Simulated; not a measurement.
# LaScF: what a guessed cell relaxes into

The task: take a trial cell of LaScF to zero force and stress.

Computed with an electronic-structure code (DFT PBE, scalar-relativistic, plane waves, PAW, unless a step's input says otherwise).

2 further runs of the same task are left out: 1 that didn't finish, 1 set aside as unsound or not needed.

**1. The structure to begin with**

The structure is hexagonal, space group P-6m2 (No. 187). Conventional cell: a = 4.216 Å, b = 4.216 Å, c = 4.163 Å, α = 90.00°, β = 90.00°, γ = 120.00°. Around La (site symmetry -6m2) lie 6 Sc at 3.20 Å and 6 F at 3.20 Å. Sc (site symmetry -6m2) is surrounded by 3 F at 2.43 Å. Around F (site symmetry -6m2) lie 3 Sc at 2.43 Å and 6 La at 3.20 Å.

Structure file:

```
La Sc F
1.0
     4.21585    0.00000    0.00000
    -2.10792    3.65103    0.00000
     0.00000    0.00000    4.16291
La Sc F
1 1 1
Direct
  0.66667 0.33333 0.00000
  0.33333 0.66667 0.50000
  0.00000 0.00000 0.50000
```

Recipe of the guess: species swapped into a database cell of GdCuSi (P-6m2, No. 187), with La on the Gd sites, Sc on the Si sites and F on the Cu sites. Its size is a rough estimate.

**2. The guess as it stands, on a coarse mesh**

Input file input.yaml:

```yaml
crystal:
  lattice:
    - [4.21584969, 0.0, 0.0]
    - [-2.10792485, 3.65103293, 0.0]
    - [0.0, 0.0, 4.1629099]
  atoms:
    - { symbol: La, position: [0.66666667, 0.33333333, 0.0] }
    - { symbol: Sc, position: [0.33333333, 0.66666667, 0.5] }
    - { symbol: F, position: [0.0, 0.0, 0.5] }
basis:
  ecutwfc: 420
kpoints:
  mp_grid: { grid: [6, 6, 4] }
hamiltonian:
  xc: pbe
scf:
  occupations: { method: gaussian, width: 0.1 }
  lower_state_search: "off"
output:
  forces: true
  stress: true
  eigenvalues: true
```

The run is started by

```console
> dft run input.yaml --threads 1 --pin off --max-ram 2560MiB --backend cpu --events-out ev --progress --plain --runs-dir out
```

Output (excerpt; [...] marks lines left out):

```text
Warning: RAYON_NUM_THREADS=1 ignored (pool sized by the plan → 1); use --threads N
[...]
Pseudopotentials: kind: paw
Pseudopotential: La, paw, valence charge 11, recommended cutoff 420 eV (normal), La.paw
Pseudopotential: Sc, paw, valence charge 11, recommended cutoff 420 eV (normal), Sc.paw
Pseudopotential: F, paw, valence charge 7, recommended cutoff 420 eV (normal), F.paw
Functional definition: PBE
[...]
Crystal: 3 atoms, lattice volume = 64.076 Å³
Basis set: ecut = 420 eV, 1219 PW (Γ), exchange–correlation on 60×60×60 points (8 copies of the dense FFT grid, shifted against one another)
Bands: 19, of which v1, the nominal top of the filled ones, is band 15 counted from 1 (14 counted from 0)
Symmetry: 12 space group operations
[...]
Free energy (F): -9193.908528 eV
[...]
E sigma→0 (E₀):  -9193.890794 eV
Entropy (-TS):   -0.035468 eV (-11.823 meV/atom)
Fermi energy:    11.535880 eV
[...]
--- Forces (eV/Å), atoms counted from 1 ---
  atom   1  La    -0.00000000    -0.00000000     0.00000000
  atom   2  Sc     0.00000000    -0.00000000     0.00000000
  atom   3  F      0.00000000     0.00000000     0.00000000
[...]
--- Stress (GPa, compression-positive) ---
        1.484376       0.000000       0.000000
        0.000000       1.484376       0.000000
        0.000000       0.000000      10.066968
  P = ⅓ Tr σ = 4.3452 GPa (43.452 kbar)
--- Band table (eV; the first three rows and the last of 21) ---
  k-point 0: bands = ["-38.3754", "-21.3363", "-17.0969", "-17.0969", "-16.9601", "-13.6586", "-5.0223", "-4.9386", "-4.9386", "4.3731", "4.3731", "5.0134", "8.4992", "9.7194", "11.8956", "11.8956", "12.6667", "12.6667", "12.9354"]
[...]
```

It took 7.5 s on 1 thread of Intel Xeon at 2.50GHz (Skylake/Cascade Lake), shared host; peak memory 0.38 GiB.

The probe gives pressure 4.3 GPa, largest force 0.00 eV/Å, gap on this mesh none (metal). A guess like this is first relaxed loosely on the coarse mesh.

(Part 1 of 3 ends here.)
